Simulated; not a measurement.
# PbSe (Clausthalite): from bands to localised orbitals

Aim: build maximally localised Wannier functions for PbSe (Clausthalite) from several sets of trial orbitals, and check spreads and centres, and how well the models interpolate the bands. Plan: PBE, anion s p, 6×6×6; PBE, anion s p, 4×4×4; PBE, anion p, 6×6×6; PBE, all s p, disentangled, 6×6×6; PBE, cation s and anion p, disentangled, 6×6×6; r2SCAN, anion s p, 6×6×6; r2SCAN, cation s and anion p, disentangled, 6×6×6; r2SCAN, all s p, disentangled, 6×6×6; HSE06, anion s p, 6×6×6; HSE06, all s p, disentangled, 6×6×6 (level, trial orbitals, Wannier mesh).

Program: an electronic-structure code. Level of theory: plane waves, PAW. These are calculated values, not measurements.

### 1 Starting point

Symmetry: Fm-3m, No. 225, cubic system. The conventional cell has a = 6.139 Å, b = 6.139 Å, c = 6.139 Å, α = 90.00°, β = 90.00°, γ = 90.00°. Pb (site symmetry m-3m) has 6 Se at 3.07 Å in its first shell of neighbours. Around Se (site symmetry m-3m) lie 6 Pb at 3.07 Å.

Structure file:

```cif
data_structure
_symmetry_space_group_name_H-M 'Fm-3m'
_symmetry_Int_Tables_number 225
_cell_length_a 6.1394
_cell_length_b 6.1394
_cell_length_c 6.1394
_cell_angle_alpha 90.000
_cell_angle_beta 90.000
_cell_angle_gamma 90.000
_cell_volume 231.41
loop_
_atom_site_label
_atom_site_type_symbol
_atom_site_symmetry_multiplicity
_atom_site_Wyckoff_symbol
_atom_site_fract_x
_atom_site_fract_y
_atom_site_fract_z
_atom_site_occupancy
Pb1 Pb 4 a 0.00000 0.00000 0.00000 1
Se1 Se 4 b 0.50000 0.00000 0.00000 1
```

The cell was relaxed beforehand with r2SCAN+rVV10; those runs aren't shown. No run includes spin-orbit coupling, which matters for Pb.

### 2 PBE, anion s p, 6×6×6

input.yaml reads:

```yaml
crystal:
  lattice:
    - [0.0, 3.0696893648, 3.0696893648]
    - [3.0696893648, 0.0, 3.0696893648]
    - [3.0696893648, 3.0696893648, 0.0]
  atoms:
    - { symbol: Pb, position: [0.0, 0.0, 0.0] }
    - { symbol: Se, position: [0.5, 0.5, 0.5] }
kpoints:
  mp_grid: { grid: [6, 6, 6] }
  band_path:
    path:
      - [[0.0, 0.0, 0.0], [0.5, -4.150927807909e-36, 0.5], [0.625, 0.25, 0.625]]
      - [[0.375, 0.375, 0.75], [0.0, 0.0, 0.0], [0.5, 0.5, 0.5], [0.5, 0.25, 0.75], [0.5, -4.150927807909e-36, 0.5]]
    npoints: 10
hamiltonian:
  xc: pbe
scf:
  occupations: { method: fixed }
  n_extra_bands: 6
output:
  forces: false
  stress: false
  eigenvalues: true
  wannier:
    kmesh: [6, 6, 6]
    projections: [{ species: Se, l: s, shell: 4 }, { species: Se, l: p, shell: 4 }]
    minimise: true
    write_hr: true
    conv_tol: 1.0e-08
    max_iter: 3000
```

The run is started by

```
$ dft run input.yaml --threads 4 --pin off --max-ram 3686MiB --backend cpu --events-out ev --progress --plain --runs-dir out
```

The log of the run, cut to the lines that bear on the results:

```text
Warning: RAYON_NUM_THREADS=4 ignored (pool sized by the plan → 4); use --threads N
scf.n_extra_bands = 6 over 15 filled bands (N_el = 30.0): the run solves 21 bands
[...]
Pseudopotentials: kind: paw
Pseudopotential: Pb, paw, valence charge 14, recommended cutoff 420 eV (normal), Pb.paw
Pseudopotential: Se, paw, valence charge 16, recommended cutoff 420 eV (normal), Se.paw
Functional definition: PBE
[...]
Crystal: 2 atoms, lattice volume = 57.851 Å³
Basis set: ecut = 420 eV, 1139 PW (Γ)
Bands: 21, of which v1, the nominal top of the filled ones, is band 15 counted from 1 (14 counted from 0)
Symmetry: 48 space group operations
Space group: Fm-3m (ITA 225), of the structure as read, at distance tolerance 3.9e-5 Å
k-points: 16 of 216
[...]
NSCF: frozen V_eff on 62 k-points
NSCF: frozen V_eff on 19 k-points
the Wannier pass solved 19 of the 216 points of its mesh, and has the states at the others by symmetry: states obtained by the crystal's operations at points that were solved too leave a residual of 2.17e-13 eV (read by the count's bands and the next), within 4.17e-6 eV
SCF converged after 6 iterations
Free energy (F): -17376.612798 eV
[...]
E sigma→0 (E₀):  -17376.612798 eV
Fermi energy:    8.880746 eV
[...]
--- Band table (eV; the first three rows and the last of 16) ---
[... band rows left out ...]
[...]
Wannier search: line search 1 of at most 3000: gauge-dependent spread (as the search counts it) 1.7546245 Å², largest recent change 1.6e-1 Å² and fall left 2.9e-4 Å² against conv_tol 1.0e-8 Å², 0 stops escaped
```

Wall time 2.4 s (4 threads of Arm Neoverse N1, shared host); peak memory 0.35 GiB.

wannier.win, as written (k points left out):

```
! dft wannier90 interface
! projections by site (counted from 0) and shell: 1 4S, 1 4P
! states of the run's bands (counted from 1): 11-11, 13-15
! their least projectability: 0.3700
num_bands = 4
num_wann  = 4
num_iter  = 2000
conv_tol = 1e-8
conv_window = 5
guiding_centres = true
write_hr = true

begin unit_cell_cart
Ang
  0.0  3.0696893648  3.0696893648
  3.0696893648  0.0  3.0696893648
  3.0696893648  3.0696893648  0.0
end unit_cell_cart

begin atoms_frac
Pb  0.0  0.0  0.0
Se  0.5  0.5  0.5
end atoms_frac

mp_grid = 6 6 6
```

wannier.win names the bands that the functions span: 11, 13-15 (counted from 1; 15 are filled).

The head of wannier.spreads.toml:

```toml
omega_i_ang2 = 14.485129198605776
omega_d_ang2 = 0.046673702685197244
omega_od_ang2 = 1.2711397278235312
omega_total_ang2 = 15.802942629114504
least_projectability = 0.3700147453846228
b_vectors_match_mmn = true
n_iter = 46
converged = true
rejected_fitted_steps = 0
```

The functions (centres in Å, on-site energies from the top of the filled bands):

```tsv
n	x	y	z	spread (Å²)	on-site (eV)	nearest atoms	distance (Å)
1	2.780	2.780	2.780	3.589	-5.982	Se2	0.50
2	3.004	3.004	3.493	4.071	-4.500	Se2	0.43
3	3.493	3.004	3.004	4.071	-4.501	Se2	0.43
4	3.004	3.493	3.004	4.071	-4.500	Se2	0.43
```

The largest hoppings ⟨m, 0|H|n, R⟩, one of each Hermitian pair (signs follow the phases of the functions):

```tsv
m	n	R	distance (Å)	t (eV)
1	3	0 0 0	0.78	-2.816
1	2	0 0 0	0.78	-2.816
1	4	0 0 0	0.78	-2.816
2	3	0 0 0	0.69	-2.172
3	4	0 0 0	0.69	-2.172
2	4	0 0 0	0.69	-2.172
4	4	1 -1 1	6.14	-0.421
2	2	1 1 -1	6.14	-0.421
```

Interpolated bands at the corners of the path, eV from the top of the filled bands:

```tsv
point	e1	e2	e3	e4
Γ	-13.52	-1.84	-1.84	-1.84
X	-12.12	-4.91	-3.18	-3.18
U	-12.13	-4.49	-2.74	-2.43
K	-12.13	-4.49	-2.74	-2.43
Γ	-13.52	-1.84	-1.84	-1.84
L	-12.48	-1.44	-1.44	0.00
W	-12.09	-4.15	-4.14	-0.76
X	-12.12	-4.91	-3.18	-3.18
```

Along the path each interpolated band stays within 0.00, 0.08, 0.08, 0.10 eV of the nearest computed level, from the lowest band up.

### 3 PBE, anion s p, 4×4×4

Changes to input.yaml since step 2:

```diff
@@ -25,3 +25,3 @@
   wannier:
-    kmesh: [6, 6, 6]
+    kmesh: [4, 4, 4]
     projections: [{ species: Se, l: s, shell: 4 }, { species: Se, l: p, shell: 4 }]
@@ -31 +31,5 @@
     max_iter: 3000
+  write_density: true
+  write_potential: true
+  elf: true
+  volumetric_format: npy
```

The run is started by

```
$ dft run input.yaml --threads 4 --pin off --max-ram 3686MiB --backend cpu --events-out ev --progress --plain --runs-dir out
```

The log of the run, cut to the lines that bear on the results:

```text
Warning: RAYON_NUM_THREADS=4 ignored (pool sized by the plan → 4); use --threads N
scf.n_extra_bands = 6 over 15 filled bands (N_el = 30.0): the run solves 21 bands
[...]
[... 4 set-up lines as earlier in the session ...]
[...]
Crystal: 2 atoms, lattice volume = 57.851 Å³
Basis set: ecut = 420 eV, 1139 PW (Γ)
Bands: 21, of which v1, the nominal top of the filled ones, is band 15 counted from 1 (14 counted from 0)
[...]
SCF converged after 6 iterations
Free energy (F): -17376.612798 eV
[...]
E sigma→0 (E₀):  -17376.612798 eV
Fermi energy:    8.880746 eV
[...]
--- Band table (eV; the first three rows and the last of 16) ---
[... band rows left out ...]
[...]
Wannier search: line search 1 of at most 3000: gauge-dependent spread (as the search counts it) 1.7271690 Å², largest recent change 9.2e-2 Å² and fall left 2.4e-4 Å² against conv_tol 1.0e-8 Å², 0 stops escaped
WARN: <dir> 8 periodic images of 8 elements of H(R) lie 4.88e-4 to 1.95e-3 Å beyond their element's nearest image, near the 9.77e-4 Å window within which an element is shared among its images; whether they share it moves the interpolated H(k) by 8.7e-3 eV (Frobenius norm, root mean square [...]
```

Wall time 1.8 s (4 threads of Arm Neoverse N1, shared host); peak memory 0.32 GiB.

wannier.win names the bands that the functions span: 11, 13-15 (counted from 1; 15 are filled).

The head of wannier.spreads.toml:

```toml
omega_i_ang2 = 12.165227846534584
omega_d_ang2 = 0.04403673696796021
omega_od_ang2 = 1.338183390052312
omega_total_ang2 = 13.547447973554856
least_projectability = 0.45728217775041097
b_vectors_match_mmn = true
n_iter = 44
converged = true
rejected_fitted_steps = 0
```

The functions (centres in Å, on-site energies from the top of the filled bands):

```tsv
n	x	y	z	spread (Å²)	on-site (eV)	nearest atoms	distance (Å)
1	2.763	2.763	2.763	3.042	-6.228	Se2	0.53
2	3.004	3.004	3.515	3.502	-4.415	Se2	0.45
3	3.515	3.004	3.004	3.501	-4.419	Se2	0.46
4	3.004	3.515	3.004	3.502	-4.417	Se2	0.46
```

Along the path each interpolated band stays within 0.01, 0.19, 0.18, 0.33 eV of the nearest computed level, from the lowest band up.

### 4 PBE, anion p, 6×6×6

Changes to input.yaml since step 3:

```diff
@@ -25,4 +25,4 @@
   wannier:
-    kmesh: [4, 4, 4]
-    projections: [{ species: Se, l: s, shell: 4 }, { species: Se, l: p, shell: 4 }]
+    kmesh: [6, 6, 6]
+    projections: [{ species: Se, l: p, shell: 4 }]
     minimise: true
@@ -31,5 +31 @@
     max_iter: 3000
-  write_density: true
-  write_potential: true
-  elf: true
-  volumetric_format: npy
```

The run is started by

```
$ dft run input.yaml --threads 4 --pin off --max-ram 3686MiB --backend cpu --events-out ev --progress --plain --runs-dir out
```

The log of the run, cut to the lines that bear on the results:

```text
Warning: RAYON_NUM_THREADS=4 ignored (pool sized by the plan → 4); use --threads N
scf.n_extra_bands = 6 over 15 filled bands (N_el = 30.0): the run solves 21 bands
[...]
[... 4 set-up lines as earlier in the session ...]
[...]
Crystal: 2 atoms, lattice volume = 57.851 Å³
[...]
SCF converged after 6 iterations
Free energy (F): -17376.612798 eV
[...]
E sigma→0 (E₀):  -17376.612798 eV
Fermi energy:    8.880746 eV
[...]
--- Band table (eV; the first three rows and the last of 16) ---
[... band rows left out ...]
[...]
Wannier search: line search 1 of at most 3000: gauge-dependent spread (as the search counts it) 0.1888412 Å², largest recent change 1.2e-2 Å² and fall left 6.4e-6 Å² against conv_tol 1.0e-8 Å², 0 stops escaped
```

Wall time 2.2 s (4 threads of Arm Neoverse N1, shared host); peak memory 0.35 GiB.

wannier.win, as written (k points left out):

```
! dft wannier90 interface
! projections by site (counted from 0) and shell: 1 4P
! states of the run's bands (counted from 1): 13-15
! their least projectability: 0.4121
num_bands = 3
num_wann  = 3
num_iter  = 2000
conv_tol = 1e-8
conv_window = 5
guiding_centres = true
write_hr = true

begin unit_cell_cart
Ang
  0.0  3.0696893648  3.0696893648
  3.0696893648  0.0  3.0696893648
  3.0696893648  3.0696893648  0.0
end unit_cell_cart

begin atoms_frac
Pb  0.0  0.0  0.0
Se  0.5  0.5  0.5
end atoms_frac

mp_grid = 6 6 6
```

wannier.win names the bands that the functions span: 13-15 (counted from 1; 15 are filled).

The head of wannier.spreads.toml:

```toml
omega_i_ang2 = 14.42589495601819
omega_d_ang2 = 0.000000000000000000000000047560021448572583
omega_od_ang2 = 0.1888333264048055
omega_total_ang2 = 14.614728282422996
least_projectability = 0.4120710398412055
b_vectors_match_mmn = true
n_iter = 7
converged = true
rejected_fitted_steps = 0
```

The functions (centres in Å, on-site energies from the top of the filled bands):

```tsv
n	x	y	z	spread (Å²)	on-site (eV)	nearest atoms	distance (Å)
1	3.070	3.070	3.070	4.872	-2.326	Se2	0.00
2	3.070	3.070	3.070	4.872	-2.326	Se2	0.00
3	3.070	3.070	3.070	4.872	-2.326	Se2	0.00
```

The largest hoppings ⟨m, 0|H|n, R⟩, one of each Hermitian pair (signs follow the phases of the functions):

```tsv
m	n	R	distance (Å)	t (eV)
3	3	1 -1 1	6.14	-0.553
2	2	1 -1 -1	6.14	-0.553
1	1	1 1 -1	6.14	-0.553
3	3	0 1 -1	4.34	0.225
2	2	0 0 1	4.34	0.225
3	3	1 -1 0	4.34	0.225
1	1	1 0 0	4.34	0.225
1	1	0 1 0	4.34	0.225
```

Interpolated bands at the corners of the path, eV from the top of the filled bands:

```tsv
point	e1	e2	e3
Γ	-1.84	-1.84	-1.84
X	-4.91	-3.18	-3.18
U	-4.48	-2.75	-2.43
K	-4.48	-2.75	-2.43
Γ	-1.84	-1.84	-1.84
L	-1.44	-1.44	0.00
W	-4.14	-4.14	-0.76
X	-4.91	-3.18	-3.18
```

Along the path each interpolated band stays within 0.08, 0.09, 0.11 eV of the nearest computed level, from the lowest band up.

### 5 PBE, all s p, disentangled, 6×6×6

Changes to input.yaml since step 4:

```diff
@@ -19,3 +19,3 @@
   occupations: { method: fixed }
-  n_extra_bands: 6
+  n_extra_bands: 8
 output:
@@ -26,3 +26,7 @@
     kmesh: [6, 6, 6]
-    projections: [{ species: Se, l: p, shell: 4 }]
+    projections:
+      - { species: Se, l: s, shell: 4 }
+      - { species: Se, l: p, shell: 4 }
+      - { species: Pb, l: s, shell: 6 }
+      - { species: Pb, l: p, shell: 6 }
     minimise: true
@@ -31 +35,2 @@
     max_iter: 3000
+    disentanglement: { window: [-17.12, 25.2], frozen_window: [0.88, 10.7] }
```

The run is started by

```
$ dft run input.yaml --threads 4 --pin off --max-ram 3686MiB --backend cpu --events-out ev --progress --plain --runs-dir out
```

The log of the run:

```text
Warning: RAYON_NUM_THREADS=4 ignored (pool sized by the plan → 4); use --threads N
scf.n_extra_bands = 8 over 15 filled bands (N_el = 30.0): the run solves 23 bands
Engine: dft, aarch64-unknown-linux-gnu
[... 4 set-up lines as earlier in the session ...]
  parameter kappa = 0.804
  parameter beta = 0.06672455060314922
  exchange = pbe_x(kappa = kappa, mu = beta*pi^2/3)
  correlation = pbe_c(beta = beta)
Crystal: 2 atoms, lattice volume = 57.851 Å³
Basis set: ecut = 420 eV, 1139 PW (Γ)
Bands: 23, of which v1, the nominal top of the filled ones, is band 15 counted from 1 (14 counted from 0)
[... 2 set-up lines as earlier in the session ...]
k-points: 16 of 216
Non-local potential: Pb, projectors of the file, l = 0: 2, l = 1: 2, l = 2: 2, l = 3: 2
Non-local potential: Se, projectors of the file, l = 0: 2, l = 1: 2, l = 2: 3, l = 3: 1
PAW form: soft (Blöchl's): semilocal exchange-correlation on the pseudo side does not see the compensation charge
PAW one-centre angular grid: Pb, 590 points (default); XC on 64 Gauss nodes
PAW one-centre angular grid: Se, 590 points (default); XC on 64 Gauss nodes
Initial density: superposition of atomic densities (neutral atoms: chi_scale 0, normalization atom), corrected by the library's trained network
Initial wavefunctions: pseudopotential atomic-orbital guess
Functional: x = pbe(κ = 0.804, μ = 0.2195149727645171), c = pbe(β = 0.06672455060314922)
SCF iter   1: F=—  HF=-17376.613712 eV  |F-HF|=—  |Δ(HF+E_count)|=         —  Δρ=5.29e-4  dr2=1.56e-4  ethr=1.77e-3  ⟨swp⟩=4.6  Hψ=1414  notcnv=0  defer=81
preconditioner: auto → none  [insulator: Δε(μ)=0.318 eV  Ē_g=18.507 eV  n_scr=14 (ndim 8)  ℏωp=21.8 eV  f_vac=0.019  ε∞_Penn≈2.4]
SCF iter   2: F=—  HF=-17376.612776 eV  |F-HF|=—  |Δ(HF+E_count)|=   9.36e-4  Δρ=3.76e-4  dr2=4.59e-5  ethr=5.19e-7  ⟨swp⟩=2.2  Hψ=777  notcnv=0  defer=90
SCF iter   3: F=—  HF=-17376.612780 eV  |F-HF|=—  |Δ(HF+E_count)|=   3.68e-6  Δρ=1.98e-4  dr2=1.03e-5  ethr=1.53e-7  ⟨swp⟩=2.9  Hψ=656  notcnv=0  defer=83
SCF iter   4: F=—  HF=-17376.612799 eV  |F-HF|=—  |Δ(HF+E_count)|=   1.90e-5  Δρ=4.61e-5  dr2=1.32e-6  ethr=3.45e-8  ⟨swp⟩=2.0  Hψ=562  notcnv=0  defer=90
SCF iter   5: F=—  HF=-17376.612798 eV  |F-HF|=—  |Δ(HF+E_count)|=   5.99e-7  Δρ=2.27e-5  dr2=3.25e-7  ethr=4.41e-9  ⟨swp⟩=3.1  Hψ=580  notcnv=0  defer=90
SCF iter   6: F=-17376.612798 eV  HF=-17376.612798 eV  |F-HF|=9.32e-8  |Δ(HF+E_count)|=   1.40e-7  Δρ=1.14e-5  dr2=7.65e-8  ethr=3.33e-10  ⟨swp⟩=8.8  Hψ=1721  notcnv=0
SCF 1 converged in 6 iterations: F = -17376.612798 eV  dr2 = 7.65e-8
NSCF: frozen V_eff on 62 k-points
NSCF: frozen V_eff on 19 k-points
the Wannier pass solved 19 of the 216 points of its mesh, and has the states at the others by symmetry: states obtained by the crystal's operations at points that were solved too leave a residual of 2.62e-13 eV (read by the count's bands and the next), within 4.17e-6 eV
NSCF: frozen V_eff on 19 k-points
the Wannier pass solved 19 of the 216 points of its mesh, and has the states at the others by symmetry: states obtained by the crystal's operations at points that were solved too leave a residual of 4.53e-13 eV (read by the count's bands and the next), within 4.17e-6 eV
NSCF: frozen V_eff on 19 k-points
the Wannier pass solved 19 of the 216 points of its mesh, and has the states at the others by symmetry: states obtained by the crystal's operations at points that were solved too leave a residual of 3.67e-13 eV (read by the count's bands and the next), within 4.17e-6 eV
SCF converged after 6 iterations
Free energy (F): -17376.612798 eV
Harris-Foulkes:  -17376.612798 eV  (|F-HF|=9.32e-8)
Internal energy: -17376.612798 eV  (E = F + TS)
E sigma→0 (E₀):  -17376.612798 eV
Fermi energy:    8.880732 eV
--- Per-component energies (eV) ---
  E_band       = -428.570398
  E_kinetic    = 405.985966
  E_local      = -3541.632202  (includes V_loc(G=0)·N_el)
  E_nonlocal   = -245.930110
  E_hartree    = 1648.199406
  E_xc         = -325.719057
  E_vxc        = -231.393534  (∫ρ·V_xc dr)
  E_paw        = -12314.677543  (= ΣΔE_a)
  E_vpaw       = -111.982834  (= ΣTr[D̂ρ^β])
  E_aug_tail   = -0.000624  (compensation charges beyond the density's cutoff)
  E_ewald      = -3002.838634
  E_smearing   = -0.000000  (= −TS)
  E_closure    = 0.000000  (closes the sum)
  Σ components = -17376.612798   (vs F -17376.612798, Δ=0.00e0)
--- Band table (eV; the first three rows and the last of 16) ---
  k-point 0: bands = ["-38.3072", "-38.3072", "-38.3049", "-38.3049", "-38.3049", "-7.9437", "-7.9437", "-7.9437", "-7.9395", "-7.9395", "-4.6394", "2.5743", "7.0420", "7.0420", "7.0420", "13.5777", "13.5777", "13.5777", "15.4258", "15.4258", "15.4258", "17.0822", "17.2104"]
  k-point 1: bands = ["-38.3072", "-38.3072", "-38.3049", "-38.3049", "-38.3049", "-7.9464", "-7.9464", "-7.9428", "-7.9349", "-7.9349", "-4.4360", "1.9360", "7.1137", "7.1137", "7.4793", "12.0143", "12.5434", "12.5434", "15.2252", "16.0004", "16.0004", "18.7590", "19.3833"]
  k-point 2: bands = ["-38.3071", "-38.3071", "-38.3049", "-38.3048", "-38.3048", "-7.9580", "-7.9580", "-7.9413", "-7.9192", "-7.9192", "-3.9331", "0.7577", "7.3072", "7.3072", "8.2213", "10.2360", "11.1792", "11.1792", "15.9818", "17.4495", "17.4495", "20.6610", "22.1254"]
  k-point 15: bands = ["-38.3072", "-38.3071", "-38.3049", "-38.3048", "-38.3048", "-8.0368", "-7.9466", "-7.9340", "-7.9164", "-7.9006", "-3.2192", "1.0449", "4.3256", "5.1680", "7.2781", "11.8341", "13.2764", "14.3504", "15.4164", "18.1288", "20.5374", "21.5805", "21.8196"]
Wannier search: line search 1 of at most 3000: gauge-dependent spread (as the search counts it) 5.0659509 Å², largest recent change 1.2e0 Å² and fall left 2.5e-3 Å² against conv_tol 1.0e-8 Å², 0 stops escaped
```

It took 8.2 s on 4 threads of Arm Neoverse N1, shared host; peak memory 0.48 GiB.

wannier.win, as written (k points left out):

```
! dft wannier90 interface
! projections by site (counted from 0) and shell: 1 4S, 1 4P, 0 6S, 0 6P
! states of the run's bands (counted from 1): 1-5, 11-28
num_bands = 23
num_wann  = 8
num_iter  = 2000
conv_tol = 1e-8
conv_window = 5
dis_win_min = -17.12
dis_win_max = 25.2
dis_froz_min = 0.88
dis_froz_max = 10.7
dis_num_iter = 10000
guiding_centres = true
write_hr = true

begin unit_cell_cart
Ang
  0.0  3.0696893648  3.0696893648
  3.0696893648  0.0  3.0696893648
  3.0696893648  3.0696893648  0.0
end unit_cell_cart

begin atoms_frac
Pb  0.0  0.0  0.0
Se  0.5  0.5  0.5
end atoms_frac

mp_grid = 6 6 6
```

The windows are typed on the program's own energy scale, on which the last band filled by count tops at 8.88 eV.

The head of wannier.spreads.toml:

```toml
omega_i_ang2 = 11.154735214529296
omega_d_ang2 = 0.0005194846270333594
omega_od_ang2 = 2.6060441512940695
omega_total_ang2 = 13.761298850450398
least_projectability = 0.9545469907947706
b_vectors_match_mmn = true
n_iter = 77
converged = true
rejected_fitted_steps = 1
dis_converged = true
dis_n_iter = 98
dis_n_moved = 0
dis_level_miss = 0.012630029829477824
```

The functions (centres in Å, on-site energies from the top of the filled bands):

```tsv
n	x	y	z	spread (Å²)	on-site (eV)	nearest atoms	distance (Å)
1	3.364	3.364	2.775	1.341	-3.649	Se2	0.51
2	2.775	3.364	3.364	1.341	-3.649	Se2	0.51
3	3.364	2.775	3.364	1.341	-3.649	Se2	0.51
4	2.775	2.775	2.775	1.341	-3.649	Se2	0.51
5	-0.363	-0.363	-0.363	2.100	-0.503	Pb1	0.63
6	0.363	0.363	-0.363	2.100	-0.503	Pb1	0.63
7	-0.363	0.363	0.363	2.100	-0.503	Pb1	0.63
8	0.363	-0.363	0.363	2.100	-0.503	Pb1	0.63
```

The largest hoppings ⟨m, 0|H|n, R⟩, one of each Hermitian pair (signs follow the phases of the functions):

```tsv
m	n	R	distance (Å)	t (eV)
1	4	0 0 0	0.83	-2.739
3	4	0 0 0	0.83	2.739
2	4	0 0 0	0.83	-2.739
2	3	0 0 0	0.83	2.739
1	3	0 0 0	0.83	2.739
1	2	0 0 0	0.83	-2.739
6	8	0 0 0	1.03	-2.363
6	7	0 0 0	1.03	-2.363
```

Interpolated bands at the corners of the path, eV from the top of the filled bands:

```tsv
point	e1	e2	e3	e4	e5	e6	e7	e8
Γ	-13.32	-6.31	-1.84	-1.84	-1.84	4.70	4.70	4.70
X	-12.10	-7.35	-4.91	-3.18	-3.18	5.60	5.60	6.23
U	-12.12	-7.99	-4.51	-2.68	-2.36	3.79	4.17	5.86
K	-12.12	-7.99	-4.51	-2.68	-2.36	3.79	4.17	5.86
Γ	-13.32	-6.31	-1.84	-1.84	-1.84	4.70	4.70	4.70
L	-12.46	-8.74	-1.44	-1.44	0.00	0.32	1.72	1.72
W	-12.09	-7.97	-4.16	-4.15	-0.78	1.90	5.72	5.73
X	-12.10	-7.35	-4.91	-3.18	-3.18	5.60	5.60	6.23
```

Along the path each interpolated band stays within 0.20, 0.01, 0.01, 0.01, 0.02, 0.21, 0.77, 0.79 eV of the nearest computed level, from the lowest band up; bands outside the frozen window needn't match, and between the mesh's points a coarse mesh lets the others stray too.

[end of part 1 of 2]
